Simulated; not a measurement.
**Os: stress in a strained cell**

Os is deformed so: zz strain of -2 %. What stress and forces result, by LAPW, PAW and all-electron datasets made for the crystal?

Method: DFT PBEsol, scalar-relativistic.

**1. The structure to begin with**

It takes space group Fm-3m (No. 225, cubic). Conventional cell: a = 3.890 Å, b = 3.890 Å, c = 3.890 Å, α = 90.00°, β = 90.00°, γ = 90.00°. Around Os (site symmetry m-3m) lie 12 Os at 2.75 Å.

Coordinates:

```cif
data_structure
_symmetry_space_group_name_H-M 'Fm-3m'
_symmetry_Int_Tables_number 225
_cell_length_a 3.8900
_cell_length_b 3.8900
_cell_length_c 3.8900
_cell_angle_alpha 90.000
_cell_angle_beta 90.000
_cell_angle_gamma 90.000
_cell_volume 58.86
loop_
_atom_site_label
_atom_site_type_symbol
_atom_site_symmetry_multiplicity
_atom_site_Wyckoff_symbol
_atom_site_fract_x
_atom_site_fract_y
_atom_site_fract_z
_atom_site_occupancy
Os1 Os 4 a 0.00000 0.00000 0.00000 1
```

The file gives the conventional cell by its symmetry; the runs use the cell typed in the input.

**2. The deformed structure**

Space group Fm-3m before, I4/mmm after.

**3. Full-potential LAPW**

The input, input.yaml:

```yaml
crystal:
  lattice:
    - [0.0, 1.945, 1.9061]
    - [1.945, 0.0, 1.9061]
    - [1.945, 1.945, 0.0]
  atoms:
    - { symbol: Os, position: [0.0, 0.0, 0.0] }
kpoints:
  mp_grid: { grid: [14, 14, 14] }
  band_path:
    path:
      - [0.0, 0.0, 0.0]
      - [0.0, 0.5, 0.5]
      - [0.25, 0.75, 0.5]
      - [0.0, 0.5, 0.0]
      - [0.0, 0.0, 0.0]
      - [0.5, 0.5, 0.0]
      - [0.3801541025, 0.6198458975, 0.0]
      - [-0.3801541025, 0.3801541025, 0.0]
      - [0.0, 0.0, 0.0]
    npoints: 5
scf:
  occupations: { method: fermi_dirac, width: 0.05 }
hamiltonian:
  xc: pbesol
  pseudopotentials: { kind: all_electron, lapw: { basis_error: 0.0005 } }
output:
  forces: true
  stress: true
  eigenvalues: true
```

Command:

```bash
$ dft run input.yaml --threads 1 --pin off --max-ram 3072MiB --backend cpu --events-out ev --progress --plain --runs-dir out
```

What it wrote (excerpt; [...] marks lines left out):

```text
LAPW: plane waves up to 8.933 Å⁻¹, error target 5.0e-4 eV per atom; small_component_spin mean_spin; Os in spheres of 1.362 Å, 40 of its electrons in bands, Dirac shells []
[...]
Pseudopotentials: kind: all_electron
Pseudopotential: Os, LAPW, valence charge 40, Koelling and Harmon's equation, gaussian nucleus
Functional definition: PBEsol
[...]
Crystal: 1 atoms, lattice volume = 14.422 Å³
Basis set: ecut = 303.9995859788779 eV, 169 PW (Γ), exchange–correlation at level 2
Bands: 24, of which v1, the nominal top of the filled ones, is band 20 counted from 1 (19 counted from 0)
Symmetry: 16 space group operations
Space group: I4/mmm (ITA 139), of the structure as read, at distance tolerance 2.4e-5 Å
k-points: 244 of 2744
[...]
SCF iter   1: F=—  HF=-469292.452721 eV  |F-HF|=—  |Δ(HF+E_count)|=         —  Δρ=2.58e-2  dr2=4.24e-2  ethr=1.05e-4  ⟨swp⟩=3.0  Hψ=37380  notcnv=0
[...]
SCF iter   8: F=-469292.277104 eV  HF=-469292.277104 eV  |F-HF|=1.07e-8  |Δ(HF+E_count)|=   1.33e-7  Δρ=1.42e-5  dr2=2.08e-8  ethr=1.39e-9  ⟨swp⟩=2.0  Hψ=17129  notcnv=0
[...]
NSCF: frozen V_eff on 41 k-points
SCF converged after 8 iterations
Free energy (F): -469292.277104 eV
[...]
E sigma→0 (E₀):  -469292.272214 eV
Entropy (-TS):   -0.009781 eV (-9.781 meV/atom)
Fermi energy:    31.264045 eV
[...]
--- Forces (eV/Å), atoms counted from 1 ---
  atom   1  Os     0.00000000     0.00000000     0.00000000
[...]
--- Stress (GPa, compression-positive) ---
      -14.872909       0.000000       0.000000
        0.000000     -14.872909       0.000000
        0.000000       0.000000      -9.020844
  P = ⅓ Tr σ = -12.9222 GPa (-129.222 kbar)
--- Band table (eV; the first three rows and the last of 244) ---
  k-point 0: bands = ["-235.8951", "-235.8951", "-235.8937", "-235.8838", "-235.8744", "-55.1230", "-15.6707", "-15.6486", "-15.6446", "-15.6446", "-15.6391", "-15.6391", "-15.6359", "-14.0260", "-14.0260", "-14.0221", "20.7078", "28.3398", "28.3398", "28.6161", "31.1823", "31.5419", [...]
[...]
```

Wall time 35 s (1 thread of Arm Neoverse V2, shared host); peak memory 0.48 GiB.

In short: pressure -12.92 GPa; no gap.

**4. PAW with frozen cores**

The input, input.yaml:

```yaml
crystal:
  lattice:
    - [0.0, 1.945, 1.9061]
    - [1.945, 0.0, 1.9061]
    - [1.945, 1.945, 0.0]
  atoms:
    - { symbol: Os, position: [0.0, 0.0, 0.0] }
kpoints:
  mp_grid: { grid: [14, 14, 14] }
scf:
  occupations: { method: fermi_dirac, width: 0.05 }
hamiltonian:
  xc: pbesol
  pseudopotentials: { kind: paw }
output:
  forces: true
  stress: true
  eigenvalues: true
  efg: { contact_densities: true }
  write_density: true
  write_potential: true
  elf: true
  volumetric_format: npy
```

Command:

```bash
$ dft run input.yaml --threads 1 --pin off --max-ram 3072MiB --backend cpu --events-out ev --progress --plain --runs-dir out
```

What it wrote:

```text
Os: output.efg is read without spin–orbit coupling, which moves field gradients at and beside such atoms by some per cent and up to a factor of two; PAW files take it under magnetization.noncollinear and magnetization.spin_orbit
Engine: dft
Pseudopotentials: kind: paw
Pseudopotential: Os, paw, valence charge 16, recommended cutoff 420 eV (normal)
[... 1 set-up line as earlier in the session ...]
  exchange = pbesol_x
  correlation = pbesol_c
Crystal: 1 atoms, lattice volume = 14.422 Å³
Basis set: ecut = 420 eV, 283 PW (Γ), exchange–correlation on 40×40×40 points (8 copies of the dense FFT grid, shifted against one another)
Bands: 12, of which v1, the nominal top of the filled ones, is band 8 counted from 1 (7 counted from 0)
[... 2 set-up lines as earlier in the session ...]
k-points: 244 of 2744
Non-local potential: Os, projectors of the file, l = 0: 3, l = 1: 2, l = 2: 2, l = 3: 1
PAW form: soft (Blöchl's): semilocal exchange-correlation on the pseudo side does not see the compensation charge
PAW frozen core: Os, regenerated for the run's functional, and the local potential with it (the file was generated under x = pbe(κ = 0.804, μ = 0.2195149727645171), c = pbe(β = 0.06672455060314922))
PAW one-centre angular grid: Os, 590 points (default); XC on 64 Gauss nodes
Initial density: superposition of atomic densities (neutral atoms: chi_scale 0, normalization atom), corrected by the library's trained network
Initial wavefunctions: pseudopotential atomic-orbital guess
Functional: x = pbesol(κ = 0.804, μ = 0.12345679012345678), c = pbesol(β = 0.046)
SCF iter   1: F=—  HF=-11250.890126 eV  |F-HF|=—  |Δ(HF+E_count)|=         —  Δρ=7.42e-3  dr2=1.96e-3  ethr=1.77e-3  ⟨swp⟩=5.1  Hψ=14919  notcnv=0
preconditioner: auto → none  [metal: Δε(μ)=0.015 eV  Ē_g=11.711 eV  σ=0.050 eV  W_gap=0.07  n_scr=0 (ndim 8)  ℏωp=27.7 eV  f_vac=0.000  D(μ)=1.23/eV (n_scr^D=14)]
SCF iter   2: F=—  HF=-11250.889377 eV  |F-HF|=—  |Δ(HF+E_count)|=   7.49e-4  Δρ=3.37e-3  dr2=2.92e-4  ethr=1.22e-5  ⟨swp⟩=2.2  Hψ=5925  notcnv=0
SCF iter   3: F=—  HF=-11250.889503 eV  |F-HF|=—  |Δ(HF+E_count)|=   1.26e-4  Δρ=5.53e-4  dr2=7.10e-6  ethr=1.83e-6  ⟨swp⟩=1.0  Hψ=2911  notcnv=0
SCF iter   4: F=—  HF=-11250.889504 eV  |F-HF|=—  |Δ(HF+E_count)|=   1.65e-6  Δρ=5.27e-5  dr2=8.11e-8  ethr=4.44e-8  ⟨swp⟩=1.3  Hψ=3182  notcnv=0
iter 5 did not close the SCF: its close was put off for the readings that it lacked (scf_convergence_deferred on its scf_iter line)
SCF iter   5: F=-11250.889504 eV  HF=-11250.889504 eV  |F-HF|=7.46e-9  |Δ(HF+E_count)|=   8.42e-8  Δρ=1.01e-5  dr2=1.11e-8  ethr=5.07e-10  ⟨swp⟩=2.0  Hψ=4488  notcnv=0
SCF iter   6: F=-11250.889504 eV  HF=-11250.889504 eV  |F-HF|=1.09e-11  |Δ(HF+E_count)|=   3.44e-9  Δρ=1.72e-6  dr2=1.09e-10  ethr=6.94e-11  ⟨swp⟩=4.3  Hψ=14094  notcnv=0
SCF 1 converged in 6 iterations: F = -11250.889504 eV  dr2 = 1.09e-10
SCF converged after 6 iterations
Free energy (F): -11250.889504 eV
Harris-Foulkes:  -11250.889504 eV  (|F-HF|=1.09e-11)
Internal energy: -11250.879725 eV  (E = F + TS)
E sigma→0 (E₀):  -11250.884615 eV
Entropy (-TS):   -0.009779 eV (-9.779 meV/atom)
Fermi energy:    24.748642 eV
--- Per-component energies (eV) ---
  E_band       = -80.674035
  E_kinetic    = 560.906468
  E_local      = -815.414309  (includes V_loc(G=0)·N_el)
  E_nonlocal   = 1.108837
  E_hartree    = 333.855146
  E_xc         = -264.775365
  E_vxc        = -283.160381  (∫ρ·V_xc dr)
  E_paw        = -8879.748417  (= ΣΔE_a)
  E_vpaw       = -211.824627  (= ΣTr[D̂ρ^β])
  E_aug_tail   = -0.000092  (compensation charges beyond the density's cutoff)
  E_ewald      = -2187.059926
  E_core_change = 0.247933  (= ΣΔE_core)
  E_smearing   = -0.009779  (= −TS)
  E_closure    = 0.000000  (closes the sum)
  Σ components = -11250.889504   (vs F -11250.889504, Δ=0.00e0)
--- Forces (eV/Å), atoms counted from 1 ---
  atom   1  Os    -0.00000000     0.00000000    -0.00000000
  max |Σ_I F_I| component: 9.86e-32 eV/Å
--- Stress (GPa, compression-positive) ---
      -14.894580       0.000000       0.000000
        0.000000     -14.894580       0.000000
        0.000000       0.000000      -9.036246
  P = ⅓ Tr σ = -12.9418 GPa (-129.418 kbar)
--- PAW observables at the nuclei: V_zz in 10²¹ V/m², potentials from the cell's mean, atoms counted from 1 ---
  atom   1  Os V_zz =    -0.050629   η = 0.0000   by run symmetry: allowed
            electrostatic potential = -15468.819397 V   contact ρ = 10298584.963996 e/Å³
--- Band table (eV; the first three rows and the last of 244) ---
  k-point 0: bands = ["-61.6352", "-20.5405", "-20.5405", "-20.5367", "14.1855", "21.8228", "21.8228", "22.0990", "24.6660", "25.0256", "38.1638", "43.4647"]
  k-point 1: bands = ["-61.6309", "-20.5903", "-20.5480", "-20.5441", "14.4187", "21.7363", "21.9254", "22.1490", "24.6000", "24.9420", "38.5877", "42.6811"]
  k-point 2: bands = ["-61.6187", "-20.7318", "-20.5690", "-20.5611", "15.0741", "21.4447", "22.1564", "22.3649", "24.5092", "24.7902", "39.6278", "41.0729"]
  k-point 243: bands = ["-61.5133", "-21.4642", "-20.9229", "-20.9229", "17.4763", "18.1499", "27.1222", "27.3193", "27.8422", "27.8422", "36.3204", "36.3204"]
```

Wall time 4.3 s (1 thread of Arm Neoverse V2, shared host); peak memory 0.37 GiB.

This run gives: pressure -12.94 GPa; no gap; Vzz Os -0.05 (η = 0.00) (10²¹ V/m²).

The fields are shown in the conventional cell of this run's space group, carried over from its grid by interpolation.

Density in a lattice plane of the grid's cell (edges 2.75 and 3.81 Å, at 0.000 of the third edge), which holds Os.

Values in e/Å³, 12 rows by 8 columns:
```
7.49 6.04 2.39 0.63 0.40 0.63 2.39 6.04
4.02 2.79 1.07 0.46 0.35 0.46 1.07 2.79
0.90 0.71 0.48 0.36 0.33 0.36 0.48 0.71
0.35 0.35 0.34 0.35 0.35 0.35 0.34 0.35
0.22 0.24 0.30 0.37 0.40 0.37 0.30 0.24
0.19 0.22 0.29 0.39 0.43 0.39 0.29 0.22
0.22 0.24 0.30 0.37 0.40 0.37 0.30 0.24
0.35 0.35 0.34 0.35 0.35 0.35 0.34 0.35
0.90 0.71 0.48 0.36 0.33 0.36 0.48 0.71
4.02 2.79 1.07 0.46 0.35 0.46 1.07 2.79
7.49 6.04 2.39 0.63 0.40 0.63 2.39 6.04
7.76 7.34 3.28 0.75 0.44 0.75 3.28 7.34
```
Columns run along the first of these edges and rows up along the second, over one cell in 8 and 12 even steps from the bottom left corner. Atoms in the plane (fractional): Os at (0.00, 0.00).

ELF in the same plane.

Ten even steps from '0' (0.18) to '9' (0.70):
```
468985322322358986
999974212321247999
998742112321124789
765321123332112356
222112233333221122
111123333333332111
111233333333333211
011223333333332211
000122333333322100
000122333433322100
000122333333322100
011223333333332211
111233333333333211
111123333333332111
222112233333221122
765321123332112356
998742112321124789
999974212321247999
468985322322358986
037996322422369973
```
Columns run along the first of these edges and rows up along the second, over one cell in 18 and 20 even steps from the bottom left corner. Atoms in the plane (fractional): Os at (0.00, 0.00).

Both are smooth fields of the valence electrons: close to the nuclei they are not physical.

**5. Datasets made for this crystal**

Changes to input.yaml since step 4:

```diff
@@ -13,3 +13,3 @@
   xc: pbesol
-  pseudopotentials: { kind: paw }
+  pseudopotentials: { kind: all_electron, datasets: crystal }
 output:
@@ -19,5 +19 @@
   efg: { contact_densities: true }
-  write_density: true
-  write_potential: true
-  elf: true
-  volumetric_format: npy
```

Command:

```bash
$ dft run input.yaml --threads 1 --pin off --max-ram 3072MiB --backend cpu --events-out ev --progress --plain --runs-dir out
```

What it wrote (excerpt; [...] marks lines left out):

```text
[...]
Os: output.efg is read without spin–orbit coupling, which moves field gradients at and beside such atoms by some per cent and up to a factor of two; PAW files take it under magnetization.noncollinear and magnetization.spin_orbit
[...]
[... 1 set-up line as earlier in the session ...]
Pseudopotential: Os, paw, valence charge 30, recommended cutoff 300 eV (normal), Koelling and Harmon's equation, gaussian nucleus
[... 1 set-up line as earlier in the session ...]
[...]
Crystal: 1 atoms, lattice volume = 14.422 Å³
Basis set: ecut = 300 eV, 169 PW (Γ), exchange–correlation on 32×32×32 points (8 copies of the dense FFT grid, shifted against one another)
Bands: 8, of which v1, the nominal top of the filled ones, is band 4 counted from 1 (3 counted from 0)
[... 2 set-up lines as earlier in the session ...]
k-points: 244 of 2744
[...]
Fermi energy:    31.264030 eV
[...]
  The terms above E_closure are by the made datasets' own strengths, without shells solved beside the bands.
--- Forces (eV/Å), atoms counted from 1 ---
  atom   1  Os     0.00000000     0.00000000    -0.00000000
[...]
--- Stress (GPa, compression-positive) ---
      -14.871795       0.000000       0.000000
        0.000000     -14.871795      -0.000000
        0.000000       0.000000      -9.020419
  P = ⅓ Tr σ = -12.9213 GPa (-129.213 kbar)
  It holds what live shells' own plane waves past their cutoff add
--- PAW observables at the nuclei: V_zz in 10²¹ V/m², potentials from the cell's mean, atoms counted from 1 ---
  atom   1  Os V_zz =    -0.044533   η = 0.0000   by run symmetry: allowed
            electrostatic potential = -15465.941653 V   contact ρ = 10292931.547531 e/Å³
--- Band table (eV; the first three rows and the last of 244) ---
  k-point 0: bands = ["20.7078", "28.3399", "28.3399", "28.6161", "31.1822", "31.5419", "44.6687"]
[...]
```

It took 11 s on 1 thread of Arm Neoverse V2, shared host; peak memory 0.48 GiB.

In short: pressure -12.92 GPa; no gap; Vzz Os -0.04 (η = 0.00) (10²¹ V/m²).

**6. Side by side**

Stress (GPa, compression positive):

| method | xx | yy | zz | yz | xz | xy |
| --- | --- | --- | --- | --- | --- | --- |
| LAPW | -14.87 | -14.87 | -9.02 | 0.00 | 0.00 | 0.00 |
| PAW | -14.89 | -14.89 | -9.04 | 0.00 | 0.00 | 0.00 |
| crystal datasets | -14.87 | -14.87 | -9.02 | 0.00 | 0.00 | 0.00 |

```
          method  pressure (GPa)  Vzz Os (10²¹ V/m²)  SCF cycles, all passes
            LAPW          -12.92                   –                       8
             PAW          -12.94               -0.05                       6
crystal datasets          -12.92               -0.04                       7
```

**7. Summary of results**

| quantity | value |
| --- | --- |
| pressure | LAPW -12.92, PAW -12.94, crystal datasets -12.92 GPa |
| largest shear or deviatoric stress (LAPW) | 3.90 GPa |

In words: The largest part of the stress beyond the pressure is 3.90 GPa in size, in the zz component. No run of the undeformed cell stands beside it, so the pressure holds what the given cell had before the change. PAW: stress within 0.02 GPa of LAPW. Crystal datasets: stress within 0.01 GPa of LAPW. Spin-orbit coupling is left out, though the cell holds Os; in elements this heavy it can shift bands and gaps by tenths of an eV.
